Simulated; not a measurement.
# Ag, Ag31 defect cell: relaxing cell and atoms, single point and relaxing the atoms, part 2 of 2

The task, for Ag, Ag31 defect cell: 3 runs in a chain (relaxing cell and atoms, single point and relaxing the atoms).

DFT PBEsol, scalar-relativistic, plane waves, PAW.

**3. Single point**

It takes the final geometry of step 2: a supercell is built.

input.yaml reads:

```yaml
crystal:
  lattice:
    - [8.1072815541, 0.0, 0.0]
    - [0.0, 8.1072815541, 0.0]
    - [0.0, 0.0, 8.1072815541]
  atoms:
    - { symbol: Ag, position: [0.5, 0.0, 0.0] }
    - { symbol: Ag, position: [0.75, 0.25, 0.0] }
    - { symbol: Ag, position: [0.75, 0.0, 0.25] }
    - { symbol: Ag, position: [0.0, 0.0, 0.0] }
    - { symbol: Ag, position: [0.25, 0.25, 0.0] }
    - { symbol: Ag, position: [0.5, 0.5, 0.0] }
    - { symbol: Ag, position: [0.75, 0.75, 0.0] }
    - { symbol: Ag, position: [0.25, 0.0, 0.25] }
    - { symbol: Ag, position: [0.5, 0.25, 0.25] }
    - { symbol: Ag, position: [0.75, 0.5, 0.25] }
    - { symbol: Ag, position: [0.5, 0.0, 0.5] }
    - { symbol: Ag, position: [0.75, 0.25, 0.5] }
    - { symbol: Ag, position: [0.75, 0.0, 0.75] }
    - { symbol: Ag, position: [0.0, 0.5, 0.0] }
    - { symbol: Ag, position: [0.25, 0.75, 0.0] }
    - { symbol: Ag, position: [0.0, 0.25, 0.25] }
    - { symbol: Ag, position: [0.25, 0.5, 0.25] }
    - { symbol: Ag, position: [0.5, 0.75, 0.25] }
    - { symbol: Ag, position: [0.0, 0.0, 0.5] }
    - { symbol: Ag, position: [0.25, 0.25, 0.5] }
    - { symbol: Ag, position: [0.5, 0.5, 0.5] }
    - { symbol: Ag, position: [0.75, 0.75, 0.5] }
    - { symbol: Ag, position: [0.25, 0.0, 0.75] }
    - { symbol: Ag, position: [0.5, 0.25, 0.75] }
    - { symbol: Ag, position: [0.75, 0.5, 0.75] }
    - { symbol: Ag, position: [0.0, 0.75, 0.25] }
    - { symbol: Ag, position: [0.0, 0.5, 0.5] }
    - { symbol: Ag, position: [0.25, 0.75, 0.5] }
    - { symbol: Ag, position: [0.0, 0.25, 0.75] }
    - { symbol: Ag, position: [0.25, 0.5, 0.75] }
    - { symbol: Ag, position: [0.5, 0.75, 0.75] }
    - { symbol: Ag, position: [0.0, 0.75, 0.75] }
scf:
  occupations: { method: gaussian, width: 0.1 }
output:
  forces: true
  stress: true
  eigenvalues: true
kpoints:
  mp_grid: { grid: [6, 6, 6] }
hamiltonian:
  xc: pbesol
  pseudopotentials: { kind: paw, paw: { folder: soft_1 } }
```

Run with:

```bash
> dft run input.yaml --threads 8 --pin off --max-ram 16384MiB --backend cpu --events-out ev --progress --plain --runs-dir out
```

Output, shortened:

```text
Warning: <dir> the record states the generating functional pbe (its physics header spells it `PBE`), which answers neither for hamiltonian.xc's functional nor for the pbesol family's — results may be inconsistent (PPs are generated against a specific XC)
Warning: RAYON_NUM_THREADS=8 ignored (pool sized by the plan → 8); use --threads N
[...]
Pseudopotentials: kind: paw
Pseudopotential: Ag, paw, valence charge 19, recommended cutoff 420 eV (normal), <dir>
Functional definition: PBEsol
[...]
Crystal: 32 atoms, lattice volume = 532.876 Å³
Basis set: ecut = 420 eV, 10395 PW (Γ), exchange–correlation on 120×120×120 points (8 copies of the dense FFT grid, shifted against one another)
Bands: 365, of which v1, the nominal top of the filled ones, is band 304 counted from 1 (303 counted from 0)
Symmetry: 1536 space group operations
Space group: Fm-3m (ITA 225), of the structure as read, at distance tolerance 8.1e-5 Å
k-points: 20 of 216
[...]
SCF iter   1: F=—  HF=-240724.791157 eV  |F-HF|=—  |Δ(HF+E_count)|=         —  Δρ=8.42e-2  dr2=3.97e1  ethr=3.10e-3  ⟨swp⟩=4.0  Hψ=21677  notcnv=0  defer=189
[...]
SCF iter   8: F=-240713.825379 eV  HF=-240713.825379 eV  |F-HF|=2.88e-9  |Δ(HF+E_count)|=   3.68e-8  Δρ=1.36e-6  dr2=7.90e-9  ethr=1.64e-11  ⟨swp⟩=9.1  Hψ=32806  notcnv=0
[...]
SCF converged after 8 iterations
Free energy (F): -240713.825379 eV
[...]
E sigma→0 (E₀):  -240713.811943 eV
Entropy (-TS):   -0.026873 eV (-0.840 meV/atom)
Fermi energy:    17.598267 eV
[...]
--- Forces (eV/Å), atoms counted from 1 ---
  atom   1  Ag    -0.00000000     0.00000000    -0.00000000
  atom   2  Ag    -0.00000000    -0.00000000    -0.00000000
  atom   3  Ag     0.00000000    -0.00000000     0.00000000
  atom   4  Ag     0.00000000     0.00000000    -0.00000000
  atom   5  Ag     0.00000000    -0.00000000    -0.00000000
  atom   6  Ag     0.00000000    -0.00000000     0.00000000
  atom   7  Ag    -0.00000000    -0.00000000     0.00000000
  atom   8  Ag    -0.00000000     0.00000000     0.00000000
[...]
--- Stress (GPa, compression-positive) ---
        0.006619       0.000000      -0.000000
       -0.000000       0.006619       0.000000
       -0.000000      -0.000000       0.006619
  P = ⅓ Tr σ = 0.0066 GPa (0.066 kbar)
--- Band table (eV; the first three rows and the last of 20) ---
[...]
```

Wall time 19 s (8 threads of Intel Xeon 6975P-C (Granite Rapids), shared host); peak memory 7.1 GiB.

**4. Relaxing the atoms: Ag31 defect cell**

It takes the final geometry of step 2: a supercell is built; 1 atom is removed.

input.yaml, as its differences from that of step 3:

```diff
@@ -6,3 +6,2 @@
   atoms:
-    - { symbol: Ag, position: [0.5, 0.0, 0.0] }
     - { symbol: Ag, position: [0.75, 0.25, 0.0] }
@@ -42,3 +41,3 @@
   forces: true
-  stress: true
+  stress: false
   eigenvalues: true
@@ -49 +48,4 @@
   pseudopotentials: { kind: paw, paw: { folder: soft_1 } }
+relax:
+  f_tol: 0.01
+  max_steps: 25
```

Run with:

```bash
> dft run input.yaml --threads 8 --pin off --max-ram 16384MiB --backend cpu --events-out ev --progress --plain --runs-dir out
```

Output, shortened:

```text
Warning: <dir> the record states the generating functional pbe (its physics header spells it `PBE`), which answers neither for hamiltonian.xc's functional nor for the pbesol family's — results may be inconsistent (PPs are generated against a specific XC)
Warning: RAYON_NUM_THREADS=8 ignored (pool sized by the plan → 8); use --threads N
[...]
[... 3 set-up lines as earlier in the session ...]
[...]
Crystal: 31 atoms, lattice volume = 532.876 Å³
Basis set: ecut = 420 eV, 10395 PW (Γ), exchange–correlation on 120×120×120 points (8 copies of the dense FFT grid, shifted against one another)
Bands: 354, of which v1, the nominal top of the filled ones, is band 295 counted from 1 (294 counted from 0)
[... 1 set-up line as earlier in the session ...]
Space group: Pm-3m (ITA 221), of the structure as read, at distance tolerance 8.1e-5 Å
k-points: 20 of 216
[...]
    - { symbol: Ag, position: [0.5, 0.7531454720027642, 0.24685452799723592] }
    - { symbol: Ag, position: [1.242412497680276e-19, -1.3114354142180697e-19, 0.5] }
    - { symbol: Ag, position: [0.250732375029477, 0.24926762497052302, 0.5] }
    - { symbol: Ag, position: [0.5, 0.5, 0.5] }
    - { symbol: Ag, position: [0.7492676249705231, 0.750732375029477, 0.5] }
    - { symbol: Ag, position: [0.25314547200276416, -1.3114354142180683e-19, 0.7531454720027642] }
    - { symbol: Ag, position: [0.5, 0.24685452799723592, 0.7531454720027642] }
    - { symbol: Ag, position: [0.7492676249705231, 0.5, 0.750732375029477] }
    - { symbol: Ag, position: [1.2424124976802792e-19, 0.750732375029477, 0.24926762497052302] }
    - { symbol: Ag, position: [1.2424124976802778e-19, 0.5, 0.5] }
    - { symbol: Ag, position: [0.250732375029477, 0.750732375029477, 0.5] }
    - { symbol: Ag, position: [1.2424124976802804e-19, 0.24926762497052302, 0.750732375029477] }
    - { symbol: Ag, position: [0.250732375029477, 0.5, 0.750732375029477] }
    - { symbol: Ag, position: [0.5, 0.7531454720027642, 0.7531454720027642] }
    - { symbol: Ag, position: [1.2424124976802792e-19, 0.750732375029477, 0.750732375029477] }
```

Wall time 68 s (8 threads of Intel Xeon 6975P-C (Granite Rapids), shared host); peak memory 7.1 GiB.

The steps of the relaxation:

```
step  energy from step 1 (eV/cell)  largest force component (eV/Å)
   1                        0.0000                          0.1427
   2                       -0.0325                          0.0745
   3                       -0.0452                          0.0010
   4                       -0.0452                          0.0010
```

Step 1 is the start.

**5. The runs side by side**

The summary covers parts 1 to 2.

```
step            system    k mesh  energy (eV)  gap on the mesh (eV)   time
   2                Ag  34×34×34    -7522.304                  0.00  6.5 s
   3                Ag     6×6×6  -240713.812                  0.00   19 s
   4  Ag31 defect cell     6×6×6  -233190.445                  0.00   68 s
```

Totals of different systems or levels have different zeros; only balanced differences at one level mean anything.

| quantity | value |
| --- | --- |
| relaxed cell, step 2 (conventional) | a = 4.054 Å, b = 4.054 Å, c = 4.054 Å, α = 90.00°, β = 90.00°, γ = 90.00° |

Against the measured lattice constant a of Ag, 4.086 Å (quoted in “Reaction selectivity of homochiral versus heterochiral intermolecular reactions of prochiral terminal alkynes on surfaces”, 2019, pmc:6739358), the calculated 4.054 Å is off by -0.8 %. 3 values of this kind are on record in papers (4.085 to 4.086 Å); this one was drawn at random among those near their median. That is the cell relaxed with PBEsol, without thermal expansion or zero-point motion.
